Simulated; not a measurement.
Predict the output of the script below (unnamed code through its Python package).

`th2ga.py`
```python
# -*- coding: utf-8 -*-
"""Projected density of states of Th2Ga."""

import dft
import numpy as np
from pymatgen.core import Lattice, Structure
from pymatgen.io.ase import AseAtomsAdaptor

pmg_structure = Structure(
    Lattice([[-3.7405, 3.7405, 2.975], [3.7405, -3.7405, 2.975], [3.7405, 3.7405, -2.975]]),
    ["Th", "Th", "Th", "Th", "Ga", "Ga"],
    [
        [0.6594, 0.1594, 0.8188],
        [0.1594, 0.3406, 0.5],
        [0.3406, 0.8406, 0.1812],
        [0.8406, 0.6594, 0.5],
        [0.25, 0.25, 0.0],
        [0.75, 0.75, 0.0],
    ],
)
system = dft.Crystal.from_ase(AseAtomsAdaptor.get_atoms(pmg_structure))

base = (
    system.calculation()
    .functional("pbesol")
    .kpoints(density=3.1)
    .occupations("fermi_dirac", width=0.1)
    .scf(extra_bands=18)
    .density_of_states(projected=True, energy_step=0.1)
)
done = base.run()
report = done.report

dos = done.density_of_states()
energy = np.asarray(dos.energies_ev) - dos.fermi_ev
curves = {}
for site in done.projected_density_of_states().sites:
    for shell in site.shells:
        weight = sum(np.sum(curve.g_bin_mean_per_ev, axis=0) for curve in shell.curves)
        name = f"{site.species} {shell.label}"
        curves[name] = curves.get(name, 0) + weight

print("E-EF   " + " ".join(f"{name:>8s}" for name in curves))
for e in np.arange(-10, 6 + 0.1, 0.5):
    print(f"{e:5.1f}  " + " ".join(f"{np.interp(e, energy, g):8.3f}" for g in curves.values()))
```

`python th2ga.py` gives:
```text
DeckWarning: basis.ecutwfc = 420 eV, auto-derived from the records' recommended cutoffs: set by Th (normal level)
E-EF      Th 6S    Th 7S    Th 6P    Th 6D    Th 5F    Ga 4S    Ga 4P    Ga 3D
-10.0     0.000    0.000    0.000    0.000    0.000    0.000    0.000    0.000
 -9.5     0.000    0.000    0.000    0.000    0.000    0.000    0.000    0.000
 -9.0     0.000    0.000    0.000    0.000    0.000    0.000    0.000    0.000
 -8.5     0.000    0.000    0.000    0.000    0.000    0.000    0.000    0.000
 -8.0     0.000    0.000    0.000    0.000    0.000    0.000    0.000    0.000
 -7.5     0.011    0.087    0.006    0.026    0.002    0.113    0.004    0.000
 -7.0     0.024    0.214    0.041    0.122    0.008    0.433    0.034    0.001
 -6.5     0.031    0.290    0.126    0.384    0.023    1.089    0.146    0.003
 -6.0     0.007    0.049    0.035    0.098    0.009    0.291    0.058    0.000
 -5.5     0.010    0.051    0.059    0.351    0.027    0.577    0.142    0.001
 -5.0     0.009    0.039    0.040    0.563    0.050    0.731    0.121    0.004
 -4.5     0.002    0.010    0.016    0.204    0.033    0.343    0.025    0.002
 -4.0     0.000    0.000    0.001    0.007    0.002    0.018    0.000    0.000
 -3.5     0.003    0.016    0.001    0.007    0.000    0.001    0.011    0.000
 -3.0     0.119    0.620    0.063    0.655    0.027    0.047    0.470    0.002
 -2.5     0.106    0.562    0.096    1.365    0.081    0.077    0.879    0.004
 -2.0     0.104    0.713    0.150    2.734    0.224    0.089    1.371    0.009
 -1.5     0.037    0.348    0.100    3.375    0.378    0.093    0.965    0.005
 -1.0     0.011    0.207    0.172    4.797    0.603    0.036    1.107    0.007
 -0.5     0.011    0.215    0.302    6.181    1.185    0.195    1.490    0.011
  0.0     0.007    0.305    0.250    3.966    1.266    0.116    1.129    0.009
  0.5     0.003    0.287    0.157    3.152    1.991    0.047    0.565    0.009
  1.0     0.004    0.230    0.088    2.717    4.294    0.041    0.345    0.010
  1.5     0.007    0.302    0.173    3.857   14.463    0.091    0.525    0.015
  2.0     0.002    0.120    0.107    2.267   16.078    0.034    0.257    0.006
  2.5     0.002    0.095    0.053    1.577   24.420    0.036    0.282    0.008
  3.0     0.000    0.000    0.000    0.000    0.000    0.000    0.000    0.000
  3.5     0.000    0.000    0.000    0.000    0.000    0.000    0.000    0.000
  4.0     0.000    0.000    0.000    0.000    0.000    0.000    0.000    0.000
  4.5     0.000    0.000    0.000    0.000    0.000    0.000    0.000    0.000
  5.0     0.000    0.000    0.000    0.000    0.000    0.000    0.000    0.000
  5.5     0.000    0.000    0.000    0.000    0.000    0.000    0.000    0.000
  6.0     0.000    0.000    0.000    0.000    0.000    0.000    0.000    0.000
```
(Warnings from the package without file and line.)

Caveats:
- For a metal this k-point mesh is coarse: on a finer one energies can move by several to tens of meV an atom and pressures by half a GPa or more, differences at one mesh by less.
- Spin-orbit coupling, which matters for elements this heavy, is left out.
- The starting cell is as deposited in a crystallographic database; the results hold for this polymorph, which needn't be the stable one.
- Curves are summed over the cell's atoms. Only shells that the potentials hold have channels, so projections don't add up to the total, least of all where a shell is missing (p of most metals); heights and places of peaks move with the mesh.
- The computed bands are complete only to about 2.3 eV above the Fermi level; beyond that the density of states is undercounted.
- Wall time of the script: 12 s on 1 thread of Arm Neoverse V1, with other jobs on the host, peak memory 0.6 GiB.
